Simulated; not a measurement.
# NaCl: a point defect seen from the nuclei (F on a Cl site), part 3 of 4

Aim: the field gradients at and around a point defect: F on a Cl site in NaCl, cell charge 0. The cell is a supercell built from a structure deposited in the COD. Planned: a single point, then a relaxation, then r2SCAN, then a check of preconditioner with xc_grid with lower_state_search.

DFT, PBE, plane-wave PAW, default files, scalar-relativistic, as far as a step names no other.

## Step 4: R2SCAN at the relaxed positions

Contents of input.yaml:

```yaml
crystal:
  lattice:
    - [8.58, 0.0, 0.0]
    - [0.0, 8.58, 0.0]
    - [0.0, 0.0, 8.58]
  atoms:
    - { symbol: Na, position: [0.006768744, 0.006768744, 0.006768744] }
    - { symbol: Na, position: [0.006768744, 0.006768744, 0.3265645894] }
    - { symbol: Na, position: [0.0001069173, 0.0001069173, 0.6666666667] }
    - { symbol: Na, position: [0.006768744, 0.3265645894, 0.006768744] }
    - { symbol: Na, position: [0.006768744, 0.3265645894, 0.3265645894] }
    - { symbol: Na, position: [0.0001069173, 0.333226416, 0.6666666667] }
    - { symbol: Na, position: [0.0001069173, 0.6666666667, 0.0001069173] }
    - { symbol: Na, position: [0.0001069173, 0.6666666667, 0.333226416] }
    - { symbol: Na, position: [-0.0004953047, 0.6666666667, 0.6666666667] }
    - { symbol: Na, position: [0.3265645894, 0.006768744, 0.006768744] }
    - { symbol: Na, position: [0.3265645894, 0.006768744, 0.3265645894] }
    - { symbol: Na, position: [0.333226416, 0.0001069173, 0.6666666667] }
    - { symbol: Na, position: [0.3265645894, 0.3265645894, 0.006768744] }
    - { symbol: Na, position: [0.3265645894, 0.3265645894, 0.3265645894] }
    - { symbol: Na, position: [0.333226416, 0.333226416, 0.6666666667] }
    - { symbol: Na, position: [0.333226416, 0.6666666667, 0.0001069173] }
    - { symbol: Na, position: [0.333226416, 0.6666666667, 0.333226416] }
    - { symbol: Na, position: [0.333828638, 0.6666666667, 0.6666666667] }
    - { symbol: Na, position: [0.6666666667, 0.0001069173, 0.0001069173] }
    - { symbol: Na, position: [0.6666666667, 0.0001069173, 0.333226416] }
    - { symbol: Na, position: [0.6666666667, -0.0004953047, 0.6666666667] }
    - { symbol: Na, position: [0.6666666667, 0.333226416, 0.0001069173] }
    - { symbol: Na, position: [0.6666666667, 0.333226416, 0.333226416] }
    - { symbol: Na, position: [0.6666666667, 0.333828638, 0.6666666667] }
    - { symbol: Na, position: [0.6666666667, 0.6666666667, -0.0004953047] }
    - { symbol: Na, position: [0.6666666667, 0.6666666667, 0.333828638] }
    - { symbol: Na, position: [0.6666666667, 0.6666666667, 0.6666666667] }
    - { symbol: F, position: [0.1666666667, 0.1666666667, 0.1666666667] }
    - { symbol: Cl, position: [0.1666666667, 0.1666666667, 0.4965855658] }
    - { symbol: Cl, position: [0.1666666667, 0.1666666667, 0.8367477676] }
    - { symbol: Cl, position: [0.1666666667, 0.4965855658, 0.1666666667] }
    - { symbol: Cl, position: [0.1666666667, 0.4993630633, 0.4993630633] }
    - { symbol: Cl, position: [0.1666666667, 0.4993630633, 0.8339702701] }
    - { symbol: Cl, position: [0.1666666667, 0.8367477676, 0.1666666667] }
    - { symbol: Cl, position: [0.1666666667, 0.8339702701, 0.4993630633] }
    - { symbol: Cl, position: [0.1666666667, 0.8339702701, 0.8339702701] }
    - { symbol: Cl, position: [0.4965855658, 0.1666666667, 0.1666666667] }
    - { symbol: Cl, position: [0.4993630633, 0.1666666667, 0.4993630633] }
    - { symbol: Cl, position: [0.4993630633, 0.1666666667, 0.8339702701] }
    - { symbol: Cl, position: [0.4993630633, 0.4993630633, 0.1666666667] }
    - { symbol: Cl, position: [0.4988615854, 0.4988615854, 0.4988615854] }
    - { symbol: Cl, position: [0.4988615854, 0.4988615854, 0.8344717479] }
    - { symbol: Cl, position: [0.4993630633, 0.8339702701, 0.1666666667] }
    - { symbol: Cl, position: [0.4988615854, 0.8344717479, 0.4988615854] }
    - { symbol: Cl, position: [0.4988615854, 0.8344717479, 0.8344717479] }
    - { symbol: Cl, position: [0.8367477676, 0.1666666667, 0.1666666667] }
    - { symbol: Cl, position: [0.8339702701, 0.1666666667, 0.4993630633] }
    - { symbol: Cl, position: [0.8339702701, 0.1666666667, 0.8339702701] }
    - { symbol: Cl, position: [0.8339702701, 0.4993630633, 0.1666666667] }
    - { symbol: Cl, position: [0.8344717479, 0.4988615854, 0.4988615854] }
    - { symbol: Cl, position: [0.8344717479, 0.4988615854, 0.8344717479] }
    - { symbol: Cl, position: [0.8339702701, 0.8339702701, 0.1666666667] }
    - { symbol: Cl, position: [0.8344717479, 0.8344717479, 0.4988615854] }
    - { symbol: Cl, position: [0.8344717479, 0.8344717479, 0.8344717479] }
kpoints:
  mp_grid: { grid: [2, 2, 2] }
scf:
  occupations: { method: fermi_dirac, width: 0.01 }
hamiltonian:
  xc: r2scan
  pseudopotentials: { kind: paw }
output:
  forces: true
  stress: true
  populations: true
  efg:
    quadrupole_moments_barn: { Na: 0.104, Cl: -0.08112 }
    contact_densities: true
```

The run is started by

```
> dft run input.yaml --threads 1 --pin off --max-ram 3072MiB --backend cpu --events-out ev --progress --plain --runs-dir out
```

What it wrote:

```text
Warning: RAYON_NUM_THREADS=1 ignored (pool sized by the plan → 1); use --threads N
Engine: dft, aarch64-unknown-linux-gnu
Pseudopotentials: kind: paw
Pseudopotential: Na, paw, valence charge 9, recommended cutoff 500 eV (meta_gga), Na.paw
Pseudopotential: F, paw, valence charge 7, recommended cutoff 500 eV (meta_gga), F.paw
Pseudopotential: Cl, paw, valence charge 7, recommended cutoff 500 eV (meta_gga), Cl.paw
Functional definition: r2SCAN
  parameter k0 = 0.174
  parameter k1 = 0.065
  parameter a1 = 4.9479
  exchange = r2scan_x(k0 = k0, k1 = k1, a1 = a1)
  correlation = r2scan_c
Crystal: 54 atoms, lattice volume = 631.629 Å³
Basis set: ecut = 500 eV, 15967 PW (Γ), exchange–correlation on 256×256×256 points (64 copies of the dense FFT grid, shifted against one another)
Bands: 270, of which v1, the nominal top of the filled ones, is band 216 counted from 1 (215 counted from 0)
Symmetry: 48 space group operations
Space group: Pm-3m (ITA 221), of the structure as read, at distance tolerance 8.6e-5 Å
k-points: 4 of 8
Non-local potential: Na, projectors of the file, l = 0: 3, l = 1: 2, l = 2: 1
Non-local potential: F, projectors of the file, l = 0: 2, l = 1: 2, l = 2: 1
Non-local potential: Cl, projectors of the file, l = 0: 2, l = 1: 2, l = 2: 2
PAW form: soft (Blöchl's): semilocal exchange-correlation on the pseudo side does not see the compensation charge
PAW frozen core: Na, regenerated for the run's functional (the file was generated under x = pbe(κ = 0.804, μ = 0.2195149727645171), c = pbe(β = 0.06672455060314922))
PAW frozen core: F, regenerated for the run's functional (the file was generated under x = pbe(κ = 0.804, μ = 0.2195149727645171), c = pbe(β = 0.06672455060314922))
PAW frozen core: Cl, regenerated for the run's functional (the file was generated under x = pbe(κ = 0.804, μ = 0.2195149727645171), c = pbe(β = 0.06672455060314922))
PAW one-centre angular grid: Na, 302 points (default); XC on 339 of its mesh's 2595 points in the sphere
PAW one-centre angular grid: F, 302 points (default); XC on 160 Gauss nodes
PAW one-centre angular grid: Cl, 302 points (default); XC on 160 Gauss nodes
Initial density: superposition of atomic densities (neutral atoms: chi_scale 0, normalization atom), corrected by the library's trained network
Initial wavefunctions: pseudopotential atomic-orbital guess
Functional: x = r2scan, c = r2scan; τ floored in thin density (d = 2e-4 eV/Å³)
SCF iter   1: F=—  HF=-69222.178154 eV  |F-HF|=—  |Δ(HF+E_count)|=         —  Δρ=8.54e-3  dr2=2.20e-1  dr2_τ=5.15e-1  ethr=1.77e-3  ⟨swp⟩=6.8  Hψ=4894  notcnv=0  defer=71
preconditioner: auto → Resta (q_TF=auto, 2.561 Å⁻¹)  ε∞=2.6  [insulator: Δε(μ)=5.034 eV  Ē_g=22.960 eV  σ=0.010 eV  W_gap=1.00  n_scr=178 (ndim 8)  ℏωp=28.7 eV  f_vac=0.000  D(μ)=0.00/eV (n_scr^D=0)  ε∞_Penn≈2.6]
SCF iter   2: F=—  HF=-69223.513070 eV  |F-HF|=—  |Δ(HF+E_count)|=    1.33e0  Δρ=3.66e-3  dr2=3.98e-2  dr2_τ=5.97e-3  ethr=5.09e-5  ⟨swp⟩=2.2  Hψ=2146  notcnv=0  defer=179
SCF iter   3: F=—  HF=-69223.507084 eV  |F-HF|=—  |Δ(HF+E_count)|=   5.99e-3  Δρ=1.26e-3  dr2=4.98e-3  dr2_τ=5.62e-4  ethr=9.21e-6  ⟨swp⟩=3.2  Hψ=1804  notcnv=0  defer=179
SCF iter   4: F=—  HF=-69223.508275 eV  |F-HF|=—  |Δ(HF+E_count)|=   1.19e-3  Δρ=1.37e-4  dr2=9.37e-5  dr2_τ=1.33e-5  ethr=1.15e-6  ⟨swp⟩=2.0  Hψ=1331  notcnv=0  defer=179
SCF iter   5: F=—  HF=-69223.509295 eV  |F-HF|=—  |Δ(HF+E_count)|=   1.02e-3  Δρ=3.23e-5  dr2=3.67e-6  dr2_τ=4.04e-7  ethr=2.17e-8  ⟨swp⟩=2.0  Hψ=1614  notcnv=0  defer=179
SCF iter   6: F=—  HF=-69223.509297 eV  |F-HF|=—  |Δ(HF+E_count)|=   1.91e-6  Δρ=1.46e-5  dr2=7.53e-7  dr2_τ=7.73e-8  ethr=8.50e-10  ⟨swp⟩=2.0  Hψ=1657  notcnv=0  defer=179
SCF iter   7: F=-69223.509297 eV  HF=-69223.509297 eV  |F-HF|=1.02e-9  |Δ(HF+E_count)|=   1.94e-7  Δρ=2.87e-6  dr2=2.61e-8  dr2_τ=3.63e-9  ethr=2.31e-11  ⟨swp⟩=11.8  Hψ=6318  notcnv=0
SCF 1 converged in 7 iterations: F = -69223.509297 eV  dr2 = 2.61e-8
SCF converged after 7 iterations
Free energy (F): -69223.509297 eV
Harris-Foulkes:  -69223.509297 eV  (|F-HF|=1.02e-9)
Internal energy: -69223.509297 eV  (E = F + TS)
E sigma→0 (E₀):  -69223.509297 eV
Fermi energy:    12.312361 eV
--- Per-component energies (eV) ---
[... 16 lines left out ...]
--- Forces (eV/Å), atoms counted from 1 ---
  atom   1  Na     0.02044669     0.02044669     0.02044669
  atom   2  Na     0.02044669     0.02044669    -0.02044669
  atom   3  Na     0.00871944     0.00871944    -0.00000000
  atom   4  Na     0.02044669    -0.02044669     0.02044669
  atom   5  Na     0.02044669    -0.02044669    -0.02044669
  atom   6  Na     0.00871944    -0.00871944     0.00000000
[... 48 lines left out ...]
  max |Σ_I F_I| component: 1.21e-17 eV/Å
--- Stress (GPa, compression-positive) ---
       60.872280      -0.000000       0.000000
        0.000000      60.872280       0.000000
        0.000000       0.000000      60.872280
  P = ⅓ Tr σ = 60.8723 GPa (608.723 kbar)
--- PAW observables at the nuclei: V_zz in 10²¹ V/m², potentials from the cell's mean, atoms counted from 1 ---
  atom   1  Na V_zz =    +0.582733   η = 0.0000   by run symmetry: allowed   C_q = +1.4654 MHz
            electrostatic potential = -983.456299 V   contact ρ = 5894.008915 e/Å³
  atom   2  Na V_zz =    +0.582733   η = 0.0000   by run symmetry: allowed   C_q = +1.4654 MHz
            electrostatic potential = -983.456299 V   contact ρ = 5894.008915 e/Å³
  atom   3  Na V_zz =    +0.155158   η = 0.3182   by run symmetry: allowed   C_q = +0.3902 MHz
            electrostatic potential = -983.566801 V   contact ρ = 5894.038649 e/Å³
  atom   4  Na V_zz =    +0.582733   η = 0.0000   by run symmetry: allowed   C_q = +1.4654 MHz
            electrostatic potential = -983.456299 V   contact ρ = 5894.008915 e/Å³
  atom   5  Na V_zz =    +0.582733   η = 0.0000   by run symmetry: allowed   C_q = +1.4654 MHz
            electrostatic potential = -983.456299 V   contact ρ = 5894.008915 e/Å³
  atom   6  Na V_zz =    +0.155158   η = 0.3182   by run symmetry: allowed   C_q = +0.3902 MHz
            electrostatic potential = -983.566801 V   contact ρ = 5894.038649 e/Å³
  atom   7  Na V_zz =    +0.155158   η = 0.3182   by run symmetry: allowed   C_q = +0.3902 MHz
            electrostatic potential = -983.566801 V   contact ρ = 5894.038649 e/Å³
  atom   8  Na V_zz =    +0.155158   η = 0.3182   by run symmetry: allowed   C_q = +0.3902 MHz
            electrostatic potential = -983.566801 V   contact ρ = 5894.038649 e/Å³
  atom   9  Na V_zz =    +0.025729   η = 0.0000   by run symmetry: allowed   C_q = +0.0647 MHz
            electrostatic potential = -983.612656 V   contact ρ = 5894.042982 e/Å³
  atom  10  Na V_zz =    +0.582733   η = 0.0000   by run symmetry: allowed   C_q = +1.4654 MHz
            electrostatic potential = -983.456299 V   contact ρ = 5894.008915 e/Å³
  atom  11  Na V_zz =    +0.582733   η = 0.0000   by run symmetry: allowed   C_q = +1.4654 MHz
            electrostatic potential = -983.456299 V   contact ρ = 5894.008915 e/Å³
  atom  12  Na V_zz =    +0.155158   η = 0.3182   by run symmetry: allowed   C_q = +0.3902 MHz
            electrostatic potential = -983.566801 V   contact ρ = 5894.038649 e/Å³
  atom  13  Na V_zz =    +0.582733   η = 0.0000   by run symmetry: allowed   C_q = +1.4654 MHz
            electrostatic potential = -983.456299 V   contact ρ = 5894.008915 e/Å³
  atom  14  Na V_zz =    +0.582733   η = 0.0000   by run symmetry: allowed   C_q = +1.4654 MHz
            electrostatic potential = -983.456299 V   contact ρ = 5894.008915 e/Å³
  atom  15  Na V_zz =    +0.155158   η = 0.3182   by run symmetry: allowed   C_q = +0.3902 MHz
            electrostatic potential = -983.566801 V   contact ρ = 5894.038649 e/Å³
  atom  16  Na V_zz =    +0.155158   η = 0.3182   by run symmetry: allowed   C_q = +0.3902 MHz
            electrostatic potential = -983.566801 V   contact ρ = 5894.038649 e/Å³
  atom  17  Na V_zz =    +0.155158   η = 0.3182   by run symmetry: allowed   C_q = +0.3902 MHz
            electrostatic potential = -983.566801 V   contact ρ = 5894.038649 e/Å³
  atom  18  Na V_zz =    +0.025729   η = 0.0000   by run symmetry: allowed   C_q = +0.0647 MHz
            electrostatic potential = -983.612656 V   contact ρ = 5894.042982 e/Å³
  atom  19  Na V_zz =    +0.155158   η = 0.3182   by run symmetry: allowed   C_q = +0.3902 MHz
            electrostatic potential = -983.566801 V   contact ρ = 5894.038649 e/Å³
  atom  20  Na V_zz =    +0.155158   η = 0.3182   by run symmetry: allowed   C_q = +0.3902 MHz
            electrostatic potential = -983.566801 V   contact ρ = 5894.038649 e/Å³
  atom  21  Na V_zz =    +0.025729   η = 0.0000   by run symmetry: allowed   C_q = +0.0647 MHz
            electrostatic potential = -983.612656 V   contact ρ = 5894.042982 e/Å³
  atom  22  Na V_zz =    +0.155158   η = 0.3182   by run symmetry: allowed   C_q = +0.3902 MHz
            electrostatic potential = -983.566801 V   contact ρ = 5894.038649 e/Å³
  atom  23  Na V_zz =    +0.155158   η = 0.3182   by run symmetry: allowed   C_q = +0.3902 MHz
            electrostatic potential = -983.566801 V   contact ρ = 5894.038649 e/Å³
  atom  24  Na V_zz =    +0.025729   η = 0.0000   by run symmetry: allowed   C_q = +0.0647 MHz
            electrostatic potential = -983.612656 V   contact ρ = 5894.042982 e/Å³
  atom  25  Na V_zz =    +0.025729   η = 0.0000   by run symmetry: allowed   C_q = +0.0647 MHz
            electrostatic potential = -983.612656 V   contact ρ = 5894.042982 e/Å³
  atom  26  Na V_zz =    +0.025729   η = 0.0000   by run symmetry: allowed   C_q = +0.0647 MHz
            electrostatic potential = -983.612656 V   contact ρ = 5894.042982 e/Å³
  atom  27  Na V_zz =    -0.000000   η = 0.0000   by run symmetry: forbidden   C_q = -0.0000 MHz
            electrostatic potential = -983.583986 V   contact ρ = 5894.004583 e/Å³
  atom  28  F  V_zz =    +0.000000   η = 0.0000   by run symmetry: forbidden
            electrostatic potential = -742.279320 V   contact ρ = 3119.573109 e/Å³
  atom  29  Cl V_zz =    +2.641789   η = 0.0000   by run symmetry: allowed   C_q = -5.1818 MHz
            electrostatic potential = -1780.042573 V   contact ρ = 24058.118949 e/Å³
  atom  30  Cl V_zz =    +2.641789   η = 0.0000   by run symmetry: allowed   C_q = -5.1818 MHz
            electrostatic potential = -1780.042573 V   contact ρ = 24058.118949 e/Å³
  atom  31  Cl V_zz =    +2.641789   η = 0.0000   by run symmetry: allowed   C_q = -5.1818 MHz
            electrostatic potential = -1780.042573 V   contact ρ = 24058.118949 e/Å³
  atom  32  Cl V_zz =    -0.469503   η = 0.3997   by run symmetry: allowed   C_q = +0.9209 MHz
            electrostatic potential = -1780.316796 V   contact ρ = 24058.505230 e/Å³
  atom  33  Cl V_zz =    -0.469503   η = 0.3997   by run symmetry: allowed   C_q = +0.9209 MHz
            electrostatic potential = -1780.316796 V   contact ρ = 24058.505230 e/Å³
  atom  34  Cl V_zz =    +2.641789   η = 0.0000   by run symmetry: allowed   C_q = -5.1818 MHz
            electrostatic potential = -1780.042573 V   contact ρ = 24058.118949 e/Å³
  atom  35  Cl V_zz =    -0.469503   η = 0.3997   by run symmetry: allowed   C_q = +0.9209 MHz
            electrostatic potential = -1780.316796 V   contact ρ = 24058.505230 e/Å³
  atom  36  Cl V_zz =    -0.469503   η = 0.3997   by run symmetry: allowed   C_q = +0.9209 MHz
            electrostatic potential = -1780.316796 V   contact ρ = 24058.505230 e/Å³
  atom  37  Cl V_zz =    +2.641789   η = 0.0000   by run symmetry: allowed   C_q = -5.1818 MHz
            electrostatic potential = -1780.042573 V   contact ρ = 24058.118949 e/Å³
  atom  38  Cl V_zz =    -0.469503   η = 0.3997   by run symmetry: allowed   C_q = +0.9209 MHz
            electrostatic potential = -1780.316796 V   contact ρ = 24058.505230 e/Å³
  atom  39  Cl V_zz =    -0.469503   η = 0.3997   by run symmetry: allowed   C_q = +0.9209 MHz
            electrostatic potential = -1780.316796 V   contact ρ = 24058.505230 e/Å³
  atom  40  Cl V_zz =    -0.469503   η = 0.3997   by run symmetry: allowed   C_q = +0.9209 MHz
            electrostatic potential = -1780.316796 V   contact ρ = 24058.505230 e/Å³
  atom  41  Cl V_zz =    +0.357484   η = 0.0000   by run symmetry: allowed   C_q = -0.7012 MHz
            electrostatic potential = -1780.366349 V   contact ρ = 24058.510585 e/Å³
  atom  42  Cl V_zz =    +0.357484   η = 0.0000   by run symmetry: allowed   C_q = -0.7012 MHz
            electrostatic potential = -1780.366349 V   contact ρ = 24058.510585 e/Å³
  atom  43  Cl V_zz =    -0.469503   η = 0.3997   by run symmetry: allowed   C_q = +0.9209 MHz
            electrostatic potential = -1780.316796 V   contact ρ = 24058.505230 e/Å³
  atom  44  Cl V_zz =    +0.357484   η = 0.0000   by run symmetry: allowed   C_q = -0.7012 MHz
            electrostatic potential = -1780.366349 V   contact ρ = 24058.510585 e/Å³
  atom  45  Cl V_zz =    +0.357484   η = 0.0000   by run symmetry: allowed   C_q = -0.7012 MHz
            electrostatic potential = -1780.366349 V   contact ρ = 24058.510585 e/Å³
  atom  46  Cl V_zz =    +2.641789   η = 0.0000   by run symmetry: allowed   C_q = -5.1818 MHz
            electrostatic potential = -1780.042573 V   contact ρ = 24058.118949 e/Å³
  atom  47  Cl V_zz =    -0.469503   η = 0.3997   by run symmetry: allowed   C_q = +0.9209 MHz
            electrostatic potential = -1780.316796 V   contact ρ = 24058.505230 e/Å³
  atom  48  Cl V_zz =    -0.469503   η = 0.3997   by run symmetry: allowed   C_q = +0.9209 MHz
            electrostatic potential = -1780.316796 V   contact ρ = 24058.505230 e/Å³
  atom  49  Cl V_zz =    -0.469503   η = 0.3997   by run symmetry: allowed   C_q = +0.9209 MHz
            electrostatic potential = -1780.316796 V   contact ρ = 24058.505230 e/Å³
  atom  50  Cl V_zz =    +0.357484   η = 0.0000   by run symmetry: allowed   C_q = -0.7012 MHz
            electrostatic potential = -1780.366349 V   contact ρ = 24058.510585 e/Å³
  atom  51  Cl V_zz =    +0.357484   η = 0.0000   by run symmetry: allowed   C_q = -0.7012 MHz
            electrostatic potential = -1780.366349 V   contact ρ = 24058.510585 e/Å³
  atom  52  Cl V_zz =    -0.469503   η = 0.3997   by run symmetry: allowed   C_q = +0.9209 MHz
            electrostatic potential = -1780.316796 V   contact ρ = 24058.505230 e/Å³
  atom  53  Cl V_zz =    +0.357484   η = 0.0000   by run symmetry: allowed   C_q = -0.7012 MHz
            electrostatic potential = -1780.366349 V   contact ρ = 24058.510585 e/Å³
  atom  54  Cl V_zz =    +0.357484   η = 0.0000   by run symmetry: allowed   C_q = -0.7012 MHz
            electrostatic potential = -1780.366349 V   contact ρ = 24058.510585 e/Å³
--- Band table (eV) ---
[... 4 lines left out ...]
--- Löwdin populations: 54 sites ---
  site symbol       q [e]
[... 54 lines left out ...]
  spilling = 0.003813 (of n_electrons = 432.000000)
```

It took 2.5 min on 1 thread of Arm Neoverse V2, shared host; peak memory 2.4 GiB.

The run ends with gap on the mesh 5.09 eV, largest force 0.035 eV/Å, pressure 60.9 GPa.

Against step 3 (V_zz in 10²¹ V/m²):

```
site          atoms  V_zz, PBE relaxed  V_zz, r2SCAN  η, PBE relaxed  η, r2SCAN
   F             28               0.00          0.00               –          –
 Na1     1, 2, 4, …               0.53          0.58            0.00       0.00
Cl29  29, 30, 31, …               2.57          2.64            0.00       0.00
Cl32  32, 33, 35, …              -0.48         -0.47            0.34       0.40
 Na3     3, 6, 7, …               0.15          0.16            0.27       0.32
Cl41  41, 42, 44, …               0.32          0.36            0.00       0.00
 Na9   9, 18, 21, …              0.024         0.026            0.00       0.00
Na27             27               0.00          0.00               –          –
```

The sizes of the gradients above 0.15 moved by 4 % in the median, 10 % at the site that moves most (small gradients counted from 0.15; Cl41, 0.32 to 0.36). The cutoff follows the datasets, from 420 to 500 eV.

(Part 3 of 4 ends here.)
